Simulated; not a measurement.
# NbP: a trial structure relaxed

Aim: relax NbP from this start, structure listed in a database for this formula (I4_1md, No. 109), and see where it ends.

Computed with an electronic-structure code (DFT r2SCAN, scalar-relativistic, plane waves, PAW, unless a step's input says otherwise).

### 1 The starting structure

The structure is tetragonal, space group I4_1md (No. 109). Conventional cell: a = 3.350 Å, b = 3.350 Å, c = 11.480 Å, α = 90.00°, β = 90.00°, γ = 90.00°. Nb (site symmetry 2mm) has 6 P at 2.55 Å as nearest neighbours. P (site symmetry 2mm) has 6 Nb at 2.55 Å as nearest neighbours.

As a file:

```
Nb P
1.0
    -1.67492    1.67492    5.74011
     1.67492   -1.67492    5.74011
     1.67492    1.67492   -5.74011
Nb P
2 2
Direct
  0.74988 0.74988 0.00000
  0.49988 0.99988 0.50000
  0.33275 0.33275 0.00000
  0.08275 0.58275 0.50000
```

### 2 Probe: one point at the start

File input.yaml:

```yaml
crystal:
  lattice:
    - [-1.6749232544, 1.6749232544, 5.7401081759]
    - [1.6749232544, -1.6749232544, 5.7401081759]
    - [1.6749232544, 1.6749232544, -5.7401081759]
  atoms:
    - { symbol: Nb, position: [0.7498808, 0.7498808, 0.0] }
    - { symbol: Nb, position: [0.4998808, 0.9998808, 0.5] }
    - { symbol: P, position: [0.33274777, 0.33274777, 0.0] }
    - { symbol: P, position: [0.08274778, 0.58274778, 0.5] }
basis:
  ecutwfc: 500
kpoints:
  mp_grid: { grid: [8, 8, 8] }
hamiltonian:
  xc: r2scan
scf:
  occupations: { method: gaussian, width: 0.1 }
  lower_state_search: "off"
output:
  forces: true
  stress: true
  eigenvalues: true
```

Command:

```bash
$ dft run input.yaml --threads 1 --pin off --max-ram 3072MiB --backend cpu --events-out ev --progress --plain --runs-dir out
```

Log:

```text
[... 36 lines left out ...]
SCF 1 converged in 7 iterations: F = -10650.001727 eV  dr2 = 2.32e-8
SCF converged after 7 iterations
Free energy (F): -10650.001727 eV
Harris-Foulkes:  -10650.001727 eV  (|F-HF|=2.00e-8)
Internal energy: -10649.997767 eV  (E = F + TS)
E sigma→0 (E₀):  -10649.999747 eV
Entropy (-TS):   -0.003960 eV (-0.990 meV/atom)
Fermi energy:    14.884333 eV
--- Per-component energies (eV) ---
  E_band       = -173.578696
  E_kinetic    = 931.489121
  E_local      = -1721.403022  (includes V_loc(G=0)·N_el)
  E_nonlocal   = 302.836765
  E_hartree    = 558.293582
  E_xc         = -459.461413
  E_vxc        = -607.786724  (∫ρ·V_xc dr)
  E_paw        = -7331.332667  (= ΣΔE_a)
  E_vpaw       = -230.691703  (= ΣTr[D̂ρ^β])
  E_aug_tail   = 0.000009  (compensation charges beyond the density's cutoff)
  E_vtau       = 35.389474  (kinetic-family band-sum trace: ∫τ·v_τ [+ j·A + Jᵃ·Aᵃ] dr)
  E_ewald      = -2929.853596
  E_core_change = -0.566546  (= ΣΔE_core)
  E_smearing   = -0.003960  (= −TS)
  E_closure    = 0.000000  (closes the sum)
  Σ components = -10650.001727   (vs F -10650.001727, Δ=0.00e0)
--- Forces (eV/Å), atoms counted from 1 ---
  atom   1  Nb    -0.00000000     0.00000000     0.00023197
  atom   2  Nb     0.00000000     0.00000000     0.00023197
  atom   3  P     -0.00000000     0.00000000    -0.00023961
  atom   4  P      0.00000000    -0.00000000    -0.00023961
  max |Σ_I F_I| component: 1.53e-5 eV/Å
--- Stress (GPa, compression-positive) ---
       -1.832695       0.000000      -0.000000
        0.000000      -1.832695      -0.000000
       -0.000000      -0.000000      -1.105410
  P = ⅓ Tr σ = -1.5903 GPa (-15.903 kbar)
--- Band table (eV; the first three rows and the last of 59) ---
  k-point 0: bands = ["-41.9401", "-41.8993", "-17.5022", "-17.2828", "-17.2828", "-17.1388", "-17.1388", "-17.0922", "1.4766", "3.9923", "8.3908", "11.6917", "12.4700", "12.4700", "12.6588", "13.0935", "13.3958", "13.3958", "15.7516", "16.5510", "17.6803", "18.1505"]
  k-point 1: bands = ["-41.9330", "-41.8954", "-17.4800", "-17.3266", "-17.3150", "-17.1820", "-17.1716", "-17.0893", "1.9058", "4.1207", "8.6462", "11.0572", "11.9362", "12.1662", "12.2029", "12.9196", "13.7163", "13.8473", "15.2780", "15.6870", "17.4833", "17.8147"]
  k-point 2: bands = ["-41.9152", "-41.8868", "-17.4546", "-17.4234", "-17.3613", "-17.2692", "-17.2428", "-17.1015", "2.9336", "4.2912", "9.3890", "9.7820", "10.5836", "11.4579", "11.5333", "12.7691", "14.1304", "14.2479", "15.0677", "16.1007", "16.9262", "18.3474"]
  k-point 58: bands = ["-41.9197", "-41.9197", "-17.3007", "-17.3007", "-17.2919", "-17.2919", "-17.1293", "-17.1293", "2.5039", "2.5039", "10.6086", "10.6086", "11.9980", "11.9980", "12.1298", "12.1298", "14.2216", "14.2216", "16.1252", "16.1252", "17.3097", "17.3097"]
```

It took 20 s on 1 thread of Arm Neoverse V2, shared host; peak memory 0.45 GiB.

Read-out: pressure -1.6 GPa, largest force 0.00 eV/Å, gap on this mesh none (metal). By this gap the next run takes a mesh of 20×20×20.

### 3 Full relaxation

input.yaml: that of step 2 with these lines changed.

```diff
@@ -13,3 +13,3 @@
 kpoints:
-  mp_grid: { grid: [8, 8, 8] }
+  mp_grid: { grid: [20, 20, 20] }
 hamiltonian:
@@ -18,3 +18,2 @@
   occupations: { method: gaussian, width: 0.1 }
-  lower_state_search: "off"
 output:
@@ -23 +22,6 @@
   eigenvalues: true
+relax:
+  adjacent_minimum: "off"
+  f_tol: 0.01
+  max_steps: 80
+  cell: { stress_tol: 0.05 }
```

Command:

```bash
$ dft run input.yaml --threads 1 --pin off --max-ram 3072MiB --backend cpu --events-out ev --progress --plain --runs-dir out
```

Log:

```text
Warning: RAYON_NUM_THREADS=1 ignored (pool sized by the plan → 1); use --threads N
basis.fft_grid_basis auto: the FFT boxes are laid along the combinations [[1, 0, 1], [0, 1, 1], [0, 0, 1]] of the cell's own vectors, 3.350, 3.350 and 6.210 Å long. The dense box has 25×25×48 points. Along the cell's own vectors, as sized, it would have 48×48×48, 3.69 times as many. Of the 8 symmetry operations that the crystal satisfies within crystal.symmetry.tolerance (time reversal apart; of a slab, those that keep its plane) the dense box along the cell's own vectors carries 8, and the one as laid loses 7 of those. basis.fft_grid_basis: typed keeps the cell's own vectors: state it where this run's energies or levels are differenced outside the engine with another run's, or held beside a run that keeps those vectors.
Engine: dft, aarch64-unknown-linux-gnu
Pseudopotentials: kind: paw
Pseudopotential: Nb, paw, valence charge 13, recommended cutoff 500 eV (meta_gga), Nb.paw
Pseudopotential: P, paw, valence charge 5, recommended cutoff 500 eV (meta_gga), P.paw
Functional definition: r2SCAN
  parameter k0 = 0.174
  parameter k1 = 0.065
  parameter a1 = 4.9479
  exchange = r2scan_x(k0 = k0, k1 = k1, a1 = a1)
  correlation = r2scan_c
Crystal: 4 atoms, lattice volume = 64.412 Å³
Basis set: ecut = 500 eV, 1625 PW (Γ), FFT grids on a1+a3, a2+a3, a3, exchange–correlation on 100×100×192 points (64 copies of the dense FFT grid, shifted against one another)
Bands: 22, of which v1, the nominal top of the filled ones, is band 18 counted from 1 (17 counted from 0)
Symmetry: 8 space group operations
Space group: I41md (ITA 109), of the structure as read, at distance tolerance 4.0e-5 Å
k-points: 641 of 8000 (time reversal used)
Non-local potential: Nb, projectors of the file, l = 0: 3, l = 1: 2, l = 2: 2, l = 3: 1
Non-local potential: P, projectors of the file, l = 0: 2, l = 1: 2, l = 2: 2
PAW form: soft (Blöchl's): semilocal exchange-correlation on the pseudo side does not see the compensation charge
PAW frozen core: Nb, regenerated for the run's functional (the file was generated under x = pbe(κ = 0.804, μ = 0.2195149727645171), c = pbe(β = 0.06672455060314922))
PAW frozen core: P, regenerated for the run's functional (the file was generated under x = pbe(κ = 0.804, μ = 0.2195149727645171), c = pbe(β = 0.06672455060314922))
PAW one-centre angular grid: Nb, 590 points (default); XC on 160 Gauss nodes
PAW one-centre angular grid: P, 302 points (default); XC on 160 Gauss nodes
Initial density: superposition of atomic densities (neutral atoms: chi_scale 0, normalization atom), corrected by the library's trained network
Initial wavefunctions: pseudopotential atomic-orbital guess
Functional: x = r2scan, c = r2scan; τ floored in thin density (d = 2e-4 eV/Å³)
SCF iter   1: F=—  HF=-10649.960791 eV  |F-HF|=—  |Δ(HF+E_count)|=         —  Δρ=1.24e-2  dr2=1.07e-1  dr2_τ=5.00e-2  ethr=1.77e-3  ⟨swp⟩=5.8  Hψ=68539  notcnv=0
preconditioner: auto → Kerker (q_TF=auto, 2.476 Å⁻¹)  [metal: Δε(μ)=0.010 eV  Ē_g=6.972 eV  σ=0.100 eV  W_gap=0.06  n_scr=12 (ndim 8)  ℏωp=20.7 eV  f_vac=0.000  D(μ)=0.31/eV (n_scr^D=0)]
SCF iter   2: F=—  HF=-10650.009191 eV  |F-HF|=—  |Δ(HF+E_count)|=   4.84e-2  Δρ=6.29e-3  dr2=1.83e-2  dr2_τ=2.39e-3  ethr=2.97e-4  ⟨swp⟩=2.6  Hψ=28837  notcnv=0
SCF iter   3: F=—  HF=-10650.014279 eV  |F-HF|=—  |Δ(HF+E_count)|=   5.09e-3  Δρ=1.84e-3  dr2=1.29e-3  dr2_τ=6.47e-5  ethr=5.08e-5  ⟨swp⟩=2.9  Hψ=25598  notcnv=0
SCF iter   4: F=—  HF=-10650.015425 eV  |F-HF|=—  |Δ(HF+E_count)|=   1.15e-3  Δρ=3.60e-4  dr2=7.84e-5  dr2_τ=4.23e-6  ethr=3.59e-6  ⟨swp⟩=2.4  Hψ=22577  notcnv=0
SCF iter   5: F=—  HF=-10650.015489 eV  |F-HF|=—  |Δ(HF+E_count)|=   6.33e-5  Δρ=8.61e-5  dr2=3.98e-6  dr2_τ=1.99e-7  ethr=2.18e-7  ⟨swp⟩=2.0  Hψ=22611  notcnv=0
SCF iter   6: F=—  HF=-10650.015491 eV  |F-HF|=—  |Δ(HF+E_count)|=   2.87e-6  Δρ=1.97e-5  dr2=3.52e-7  dr2_τ=2.79e-8  ethr=1.11e-8  ⟨swp⟩=2.0  Hψ=20497  notcnv=0
SCF iter   7: F=-10650.015492 eV  HF=-10650.015492 eV  |F-HF|=1.93e-8  |Δ(HF+E_count)|=   1.65e-7  Δρ=5.90e-6  dr2=2.25e-8  dr2_τ=9.78e-10  ethr=2.78e-10  ⟨swp⟩=5.6  Hψ=62728  notcnv=0
SCF 1 converged in 7 iterations: F = -10650.015492 eV  dr2 = 2.25e-8
relax step   1: F+E_penalty+E_count = -10650.01549162 eV  Δ(F+E_penalty+E_count) = +0.000e0 eV  max|allowed force component| = 3.909e-3 eV/Å  Δτ_max = 0.0000 Å  P = -1.682 GPa  Ω = 64.412 Å³  (7 SCF iters, dr2 threshold 1.00e-7 eV, accepted)
Crystal: 4 atoms, lattice volume = 63.469 Å³
Basis set: ecut = 500 eV, 1593 PW (Γ), FFT grids on a1+a3, a2+a3, a3, exchange–correlation on 100×100×192 points (64 copies of the dense FFT grid, shifted against one another)
Initial density: handed on by an earlier stage of this run
Initial wavefunctions: those handed on with the density
iter 1 solved again at ethr=2.63e-7 eV; its pass at ethr=3.10e-3 eV (dr2=9.47e-5 eV) is discarded
SCF iter   1: F=—  HF=-10650.006326 eV  |F-HF|=—  |Δ(HF+E_count)|=         —  Δρ=4.57e-4  dr2=9.99e-5  dr2_τ=6.55e-3  ethr=2.63e-7  ⟨swp⟩=3.2  Hψ=93567  notcnv=0
preconditioner: auto → Kerker (q_TF=auto, 2.482 Å⁻¹)  [metal: Δε(μ)=0.006 eV  Ē_g=6.953 eV  σ=0.100 eV  W_gap=0.03  n_scr=12 (ndim 8)  ℏωp=20.8 eV  f_vac=0.000  D(μ)=0.32/eV (n_scr^D=0)]
SCF iter   2: F=—  HF=-10650.017351 eV  |F-HF|=—  |Δ(HF+E_count)|=   1.10e-2  Δρ=5.45e-4  dr2=1.83e-4  dr2_τ=8.62e-6  ethr=2.63e-7  ⟨swp⟩=3.1  Hψ=32919  notcnv=0
SCF iter   3: F=—  HF=-10650.017365 eV  |F-HF|=—  |Δ(HF+E_count)|=   1.42e-5  Δρ=2.73e-4  dr2=3.83e-5  dr2_τ=2.58e-6  ethr=2.63e-7  ⟨swp⟩=2.0  Hψ=20193  notcnv=0
SCF iter   4: F=—  HF=-10650.017382 eV  |F-HF|=—  |Δ(HF+E_count)|=   1.63e-5  Δρ=4.28e-5  dr2=1.13e-6  dr2_τ=3.13e-7  ethr=1.07e-7  ⟨swp⟩=2.0  Hψ=20914  notcnv=0
SCF iter   5: F=-10650.017382 eV  HF=-10650.017382 eV  |F-HF|=1.39e-8  |Δ(HF+E_count)|=   5.30e-7  Δρ=1.95e-5  dr2=3.61e-7  dr2_τ=1.35e-8  ethr=1.11e-9  ⟨swp⟩=5.0  Hψ=61607  notcnv=0
SCF 2 converged in 5 iterations: F = -10650.017382 eV  dr2 = 3.61e-7
relax step   2: F+E_penalty+E_count = -10650.01738217 eV  Δ(F+E_penalty+E_count) = -1.891e-3 eV  max|allowed force component| = 9.320e-4 eV/Å  Δτ_max = 0.0001 Å  P = +1.193 GPa  Ω = 63.469 Å³  energy of the carried Pulay correction = +3.602e-4 eV  (5 SCF iters, dr2 threshold 4.00e-7 eV, accepted)
Crystal: 4 atoms, lattice volume = 63.863 Å³
Basis set: ecut = 500 eV, 1609 PW (Γ), FFT grids on a1+a3, a2+a3, a3, exchange–correlation on 100×100×192 points (64 copies of the dense FFT grid, shifted against one another)
iter 1 solved again at ethr=5.11e-8 eV; its pass at ethr=3.10e-3 eV (dr2=1.84e-5 eV) is discarded
SCF iter   1: F=—  HF=-10650.016634 eV  |F-HF|=—  |Δ(HF+E_count)|=         —  Δρ=2.12e-4  dr2=2.26e-5  dr2_τ=1.21e-3  ethr=5.11e-8  ⟨swp⟩=3.4  Hψ=90260  notcnv=0
preconditioner: auto → Kerker (q_TF=auto, 2.480 Å⁻¹)  [metal: Δε(μ)=0.016 eV  Ē_g=6.917 eV  σ=0.100 eV  W_gap=0.09  n_scr=12 (ndim 8)  ℏωp=20.8 eV  f_vac=0.000  D(μ)=0.32/eV (n_scr^D=0)]
SCF iter   2: F=—  HF=-10650.018644 eV  |F-HF|=—  |Δ(HF+E_count)|=   2.01e-3  Δρ=2.37e-4  dr2=3.27e-5  dr2_τ=1.79e-6  ethr=5.11e-8  ⟨swp⟩=3.1  Hψ=32561  notcnv=0
SCF iter   3: F=—  HF=-10650.018646 eV  |F-HF|=—  |Δ(HF+E_count)|=   2.39e-6  Δρ=1.22e-4  dr2=7.34e-6  dr2_τ=4.62e-7  ethr=5.11e-8  ⟨swp⟩=2.0  Hψ=19700  notcnv=0
SCF iter   4: F=-10650.018649 eV  HF=-10650.018649 eV  |F-HF|=6.23e-8  |Δ(HF+E_count)|=   3.09e-6  Δρ=1.50e-5  dr2=1.20e-7  dr2_τ=5.35e-8  ethr=1.11e-9  ⟨swp⟩=3.2  Hψ=62586  notcnv=0
SCF 3 converged in 4 iterations: F = -10650.018649 eV  dr2 = 1.20e-7
relax step   3: F+E_penalty+E_count = -10650.01864939 eV  Δ(F+E_penalty+E_count) = -1.267e-3 eV  max|allowed force component| = 2.754e-3 eV/Å  Δτ_max = 0.0004 Å  P = -0.014 GPa  Ω = 63.863 Å³  energy of the carried Pulay correction = +2.094e-4 eV  (4 SCF iters, dr2 threshold 4.00e-7 eV, accepted)
Crystal: 4 atoms, lattice volume = 63.858 Å³
iter 1 solved again at ethr=2.16e-9 eV; its pass at ethr=3.10e-3 eV (dr2=7.79e-7 eV) is discarded
SCF iter   1: F=—  HF=-10650.018642 eV  |F-HF|=—  |Δ(HF+E_count)|=         —  Δρ=4.07e-5  dr2=9.12e-7  dr2_τ=2.09e-5  ethr=2.16e-9  ⟨swp⟩=3.0  Hψ=85016  notcnv=0
preconditioner: auto → Kerker (q_TF=auto, 2.480 Å⁻¹)  [metal: Δε(μ)=0.014 eV  Ē_g=6.918 eV  σ=0.100 eV  W_gap=0.08  n_scr=12 (ndim 8)  ℏωp=20.8 eV  f_vac=0.000  D(μ)=0.32/eV (n_scr^D=0)]
SCF iter   2: F=—  HF=-10650.018656 eV  |F-HF|=—  |Δ(HF+E_count)|=   1.40e-5  Δρ=3.05e-5  dr2=4.02e-7  dr2_τ=3.22e-8  ethr=2.16e-9  ⟨swp⟩=2.0  Hψ=25671  notcnv=0
SCF iter   3: F=—  HF=-10650.018656 eV  |F-HF|=—  |Δ(HF+E_count)|=   1.33e-7  Δρ=8.52e-6  dr2=4.67e-8  dr2_τ=5.25e-9  ethr=1.12e-9  ⟨swp⟩=2.7  Hψ=23973  notcnv=0
SCF iter   4: F=-10650.018656 eV  HF=-10650.018656 eV  |F-HF|=1.10e-9  |Δ(HF+E_count)|=   1.55e-8  Δρ=1.77e-6  dr2=1.95e-9  dr2_τ=1.93e-10  ethr=2.63e-11  ⟨swp⟩=3.0  Hψ=59704  notcnv=0
SCF 4 converged in 4 iterations: F = -10650.018656 eV  dr2 = 1.95e-9
relax step   4: F+E_penalty+E_count = -10650.01865612 eV  Δ(F+E_penalty+E_count) = -6.739e-6 eV  max|allowed force component| = 2.982e-3 eV/Å  Δτ_max = 0.0003 Å  P = -0.008 GPa  Ω = 63.858 Å³  energy of the carried Pulay correction = +2.112e-4 eV  (4 SCF iters, dr2 threshold 9.48e-9 eV, accepted)
Initial wavefunctions: pseudopotential atomic-orbital guess (no wavefunctions were taken with the density)
iter 1 solved again at ethr=3.83e-8 eV; its pass at ethr=3.10e-3 eV (dr2=1.38e-5 eV) is discarded
SCF iter   1: F=—  HF=-10650.018447 eV  |F-HF|=—  |Δ(HF+E_count)|=         —  Δρ=2.11e-5  dr2=3.38e-8  dr2_τ=3.57e-7  ethr=3.83e-8  ⟨swp⟩=3.8  Hψ=114605  notcnv=0
preconditioner: auto → Kerker (q_TF=auto, 2.480 Å⁻¹)  [metal: Δε(μ)=0.015 eV  Ē_g=6.919 eV  σ=0.100 eV  W_gap=0.08  n_scr=12 (ndim 8)  ℏωp=20.8 eV  f_vac=0.000  D(μ)=0.32/eV (n_scr^D=0)]
SCF iter   2: F=—  HF=-10650.018447 eV  |F-HF|=—  |Δ(HF+E_count)|=   5.65e-7  Δρ=1.12e-5  dr2=9.66e-9  dr2_τ=1.12e-8  ethr=9.39e-11  ⟨swp⟩=2.7  Hψ=25220  notcnv=0
SCF iter   3: F=—  HF=-10650.018447 eV  |F-HF|=—  |Δ(HF+E_count)|=   1.67e-8  Δρ=5.32e-7  dr2=1.79e-10  dr2_τ=4.14e-11  ethr=2.68e-11  ⟨swp⟩=2.0  Hψ=24027  notcnv=0
SCF iter   4: F=—  HF=-10650.018447 eV  |F-HF|=—  |Δ(HF+E_count)|=  1.06e-10  Δρ=2.59e-7  dr2=5.98e-11  dr2_τ=2.02e-12  ethr=1.00e-12  ⟨swp⟩=4.8  Hψ=53320  notcnv=0
SCF iter   5: F=-10650.018447 eV  HF=-10650.018447 eV  |F-HF|=0.00e0  |Δ(HF+E_count)|=  1.82e-11  Δρ=7.65e-8  dr2=5.71e-12  dr2_τ=3.41e-13  ethr=1.00e-12  ⟨swp⟩=4.0  Hψ=46200  notcnv=0
SCF 5 converged in 5 iterations: F = -10650.018447 eV  dr2 = 5.71e-12
relax step   5: F+E_penalty+E_count = -10650.01844659 eV  Δ(F+E_penalty+E_count) = +2.095e-4 eV  max|allowed force component| = 2.981e-3 eV/Å  Δτ_max = 0.0000 Å  P = -0.009 GPa  Ω = 63.858 Å³  stress off target by 2.41e-2 GPa  SCF on the basis re-selected at this cell (its energy is not comparable with the rows above)  (5 SCF iters)
basis re-selected at this cell: Δ(F+E_penalty+E_count) = +2.095e-4 eV, ΔP = -0.001 GPa vs the last step (what re-selecting the basis moved, of the pressure what is left beyond the Pulay correction that the steps carried, after the strain that the cell walked since its last selection, with what the two solves' SCF thresholds leave and, on support functions, any second-order correction that the steps lacked; it is no measure of the basis error at this ecutwfc). This SCF's stress stands 2.41e-2 GPa from its target on what of the cell is left free (relax.cell.stress_tol is 5.00e-2 GPa) and its largest allowed force component is 2.98e-3 eV/Å (relax.f_tol is 1.00e-2 eV/Å): within both
SCF converged after 5 iterations
Free energy (F): -10650.018447 eV
Harris-Foulkes:  -10650.018447 eV  (|F-HF|=0.00e0)
Internal energy: -10650.016828 eV  (E = F + TS)
E sigma→0 (E₀):  -10650.017637 eV
Entropy (-TS):   -0.001618 eV (-0.405 meV/atom)
Fermi energy:    15.039080 eV
--- Per-component energies (eV) ---
  E_band       = -168.123580
  E_kinetic    = 932.698719
  E_local      = -1711.000038  (includes V_loc(G=0)·N_el)
  E_nonlocal   = 302.943659
  E_hartree    = 555.523342
  E_xc         = -459.902125
  E_vxc        = -608.455810  (∫ρ·V_xc dr)
  E_paw        = -7331.409646  (= ΣΔE_a)
  E_vpaw       = -230.790809  (= ΣTr[D̂ρ^β])
  E_aug_tail   = 0.000009  (compensation charges beyond the density's cutoff)
  E_vtau       = 35.433972  (kinetic-family band-sum trace: ∫τ·v_τ [+ j·A + Jᵃ·Aᵃ] dr)
  E_ewald      = -2938.304202
  E_core_change = -0.566546  (= ΣΔE_core)
  E_smearing   = -0.001618  (= −TS)
  E_closure    = 0.000000  (closes the sum)
  Σ components = -10650.018447   (vs F -10650.018447, Δ=0.00e0)
--- Forces (eV/Å), atoms counted from 1 ---
  atom   1  Nb    -0.00000000     0.00000000    -0.00298038
  atom   2  Nb     0.00000000     0.00000000    -0.00298038
  atom   3  P     -0.00000000    -0.00000000     0.00298220
  atom   4  P      0.00000000    -0.00000000     0.00298220
  max |Σ_I F_I| component: 3.64e-6 eV/Å
--- Stress (GPa, compression-positive) ---
       -0.001515       0.000000      -0.000000
        0.000000      -0.001515      -0.000000
       -0.000000       0.000000      -0.024096
  P = ⅓ Tr σ = -0.0090 GPa (-0.090 kbar)
--- Band table (eV; the first three rows and the last of 641) ---
  k-point 0: bands = ["-41.7585", "-41.7161", "-17.3359", "-17.1031", "-17.1031", "-16.9567", "-16.9567", "-16.9123", "1.5801", "4.1259", "8.5017", "11.8144", "12.6114", "12.6114", "12.7865", "13.2251", "13.5451", "13.5451", "15.9157", "16.7273", "17.8643", "18.3429"]
  k-point 1: bands = ["-41.7573", "-41.7154", "-17.3319", "-17.1109", "-17.1090", "-16.9651", "-16.9625", "-16.9108", "1.6525", "4.1502", "8.5382", "11.6915", "12.5542", "12.6418", "12.7232", "13.0830", "13.5491", "13.6549", "15.7992", "16.5547", "17.8367", "18.1240"]
  k-point 2: bands = ["-41.7537", "-41.7134", "-17.3206", "-17.1331", "-17.1254", "-16.9872", "-16.9791", "-16.9089", "1.8633", "4.2146", "8.6588", "11.3860", "12.3432", "12.4431", "12.4869", "13.0029", "13.7180", "13.8717", "15.5374", "16.1113", "17.8131", "17.9170"]
  k-point 640: bands = ["-41.7373", "-41.7373", "-17.1279", "-17.1279", "-17.1127", "-17.1127", "-16.9468", "-16.9468", "2.6190", "2.6190", "10.7354", "10.7354", "12.1310", "12.1310", "12.2488", "12.2488", "14.3856", "14.3856", "16.2946", "16.2946", "17.4937", "17.4937"]
--- Relaxed structure (4 steps of the walk, 4 accepted, 1 SCFs on fresh bases) ---
  F+E_penalty+E_count = -10650.01844659 eV   max|allowed force component| = 2.981e-3 eV/Å   (the final SCF, on the basis selected at the relaxed cell)
  cell:  # Å, volume = 63.8580 Å³
    - [-1.669992280614479, 1.669992280614479, 5.724350128408443]
    - [1.669992280614479, -1.669992280614479, 5.724350128408443]
    - [1.669992280614479, 1.669992280614479, -5.724350128408443]
  atoms:
    - { symbol: Nb, position: [0.7498838876723335, 0.7498838876723335, 1.1205296210898951e-33] }
    - { symbol: Nb, position: [0.4998838876723335, 0.9998838876723335, 0.49999999999999994] }
    - { symbol: P, position: [0.33274468732766627, 0.3327446873276664, 0.0] }
    - { symbol: P, position: [0.08274468732766632, 0.5827446873276664, 0.49999999999999994] }
```

Wall time 16 min (1 thread of Arm Neoverse V2, shared host); peak memory 1.2 GiB.

Relaxation path:

| step | E - E(step 1) (eV/cell) | largest force component (eV/Å) | pressure (GPa) | volume (Å³) |
| --- | --- | --- | --- | --- |
| 1 | 0.0000 | 0.0039 | -1.68 | 64.41 |
| 2 | -0.0019 | 0.0009 | 1.19 | 63.47 |
| 3 | -0.0032 | 0.0028 | -0.01 | 63.86 |
| 4 | -0.0032 | 0.0030 | -0.01 | 63.86 |
| 5 | -0.0030 | 0.0030 | -0.01 | 63.86 |

Step 1 is the start. Step 5 repeats the geometry before it on a plane-wave basis chosen anew for that cell, so its energy need not be comparable with the rows above.

Lengths and angles in the start's conventional setting:

|  | before | after | change |
| --- | --- | --- | --- |
| a (Å) | 3.350 | 3.340 | -0.3 % |
| b (Å) | 3.350 | 3.340 | -0.3 % |
| c (Å) | 11.480 | 11.449 | -0.3 % |
| volume (Å³/atom) | 16.10 | 15.96 | -0.9 % |
| shortest distance (Å) | 2.547 | 2.540 | -0.3 % |
| space group (0.01 Å) | I4_1md | I4_1md | same |

The run keeps the 8 symmetry operations of the start, so it could not have lowered the symmetry.

### 4 Results

Formation energies count from the elements, computed with the same settings in runs not shown here.

```
                          quantity                                                                       value
               cell (conventional)  a = 3.340 Å, b = 3.340 Å, c = 11.449 Å, α = 90.00°, β = 90.00°, γ = 90.00°
                       space group                                                            I4_1md (No. 109)
                            volume                                                               15.96 Å³/atom
                   gap on the mesh                                                                none (metal)
formation energy from the elements                                                              -1.107 eV/atom
```

What this shows: The space group stayed I4_1md, and from the first guess the volume went from 16.10 to 15.96 Å³/atom. With -1.11 eV/atom it lies under the elements, which doesn't yet make it stable against other compounds of them.
